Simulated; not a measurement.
# BaWO4: a trial structure relaxed

Aim: relax BaWO4 from this start, structure listed in a database for this formula (I4_1, No. 80), and see where it ends.

Method: DFT PBE, scalar-relativistic, plane waves, PAW.

### 1 Starting point

It takes space group I4_1 (No. 80, tetragonal). The conventional cell has a = 5.737 Å, b = 5.737 Å, c = 12.921 Å, α = 90.00°, β = 90.00°, γ = 90.00°. Ba (site symmetry 2) is surrounded by 8 O at 2.81 to 2.82 Å. W (site symmetry 2) is surrounded by 4 O at 1.78 to 1.85 Å. Around O (site symmetry 1) lie 1 W at 1.85 Å. O (site symmetry 1) is surrounded by 1 W at 1.78 Å.

As a file:

```xyz
12
Lattice="-2.8684 2.8684 6.4605 2.8684 -2.8684 6.4605 2.8684 2.8684 -6.4605" Properties=species:S:1:pos:R:3 pbc="T T T"
Ba    2.8684    0.0000    0.0000
Ba    0.0000    0.0000    3.2303
W     0.0000    2.8684    0.0656
W     0.0000    0.0000    9.7564
O     0.7248    1.3339    8.6945
O     2.1435    1.5344    2.2340
O     0.7248    4.2023    0.9963
O     1.3339    2.1435   -0.9963
O     1.5344    3.5932    4.2265
O    -1.5344    2.1435    4.2265
O     1.5344    0.7248    5.4642
O     2.1435   -1.3339    7.4568
```

### 2 Probe: one point at the start

Contents of input.yaml:

```yaml
crystal:
  lattice:
    - [-2.86836, 2.86836, 6.460517]
    - [2.86836, -2.86836, 6.460517]
    - [2.86836, 2.86836, -6.460517]
  atoms:
    - { symbol: Ba, position: [0.0, 0.5, 0.5] }
    - { symbol: Ba, position: [0.25, 0.25, 0.0] }
    - { symbol: W, position: [0.505078, 0.005078, 0.5] }
    - { symbol: W, position: [0.755078, 0.755078, 0.0] }
    - { symbol: O, position: [0.905417, 0.799246, 0.358874] }
    - { symbol: O, position: [0.440372, 0.546543, 0.641126] }
    - { symbol: O, position: [0.809628, 0.203457, 0.858874] }
    - { symbol: O, position: [0.296543, 0.155417, 0.606171] }
    - { symbol: O, position: [0.953457, 0.594583, 0.893829] }
    - { symbol: O, position: [0.700754, 0.059628, 0.106171] }
    - { symbol: O, position: [0.549246, 0.690372, 0.393829] }
    - { symbol: O, position: [0.344583, 0.950754, 0.141126] }
basis:
  ecutwfc: 420
kpoints:
  mp_grid: { grid: [4, 4, 4] }
hamiltonian:
  xc: pbe
scf:
  occupations: { method: gaussian, width: 0.1 }
  lower_state_search: "off"
output:
  forces: true
  stress: true
  eigenvalues: true
```

The run is started by

```bash
$ dft run input.yaml --threads 1 --pin off --max-ram 2560MiB --backend cpu --events-out ev --progress --plain --runs-dir out
```

The program printed, cut to the lines that bear on the results:

```text
Warning: RAYON_NUM_THREADS=1 ignored (pool sized by the plan → 1); use --threads N
[...]
Pseudopotentials: kind: paw
Pseudopotential: Ba, paw, valence charge 10, recommended cutoff 420 eV (normal), Ba.paw
Pseudopotential: W, paw, valence charge 14, recommended cutoff 420 eV (normal), W.paw
Pseudopotential: O, paw, valence charge 6, recommended cutoff 420 eV (normal), O.paw
Functional definition: PBE
[...]
Crystal: 12 atoms, lattice volume = 212.615 Å³
Basis set: ecut = 420 eV, 4181 PW (Γ), exchange–correlation on 108×108×108 points (8 copies of the dense FFT grid, shifted against one another)
Bands: 60, of which v1, the nominal top of the filled ones, is band 48 counted from 1 (47 counted from 0)
Symmetry: 4 space group operations
[...]
E sigma→0 (E₀):  -37220.417578 eV
Fermi energy:    7.634853 eV
[...]
--- Forces (eV/Å), atoms counted from 1 ---
  atom   1  Ba     0.00000000    -0.00000000     0.10794697
  atom   2  Ba    -0.00000000     0.00000000     0.10794697
  atom   3  W      0.00000000    -0.00000000    -3.14562632
  atom   4  W     -0.00000000     0.00000000    -3.14562632
  atom   5  O     -0.62537462    -1.21570294     1.05671369
  atom   6  O      0.62537462     1.21570294     1.05671369
  atom   7  O      0.03060747     0.20231041     0.46210911
  atom   8  O     -1.21570294     0.62537462     1.05671369
[...]
--- Stress (GPa, compression-positive) ---
       -3.501793       0.000000       0.000000
       -0.000000      -3.501793      -0.000000
        0.000000      -0.000000      -2.965390
  P = ⅓ Tr σ = -3.3230 GPa (-33.230 kbar)
--- Band table (eV; the first three rows and the last of 14) ---
[...]
```

Run time: 17 s. Hardware: 1 thread of Arm Neoverse V1, shared host; peak memory 0.5 GiB.

The probe gives pressure -3.3 GPa, largest force 3.15 eV/Å, gap on this mesh 4.45 eV. Stress or forces are large, so a loose relaxation on a coarse mesh comes first.

(Continued in part 2 of 4.)
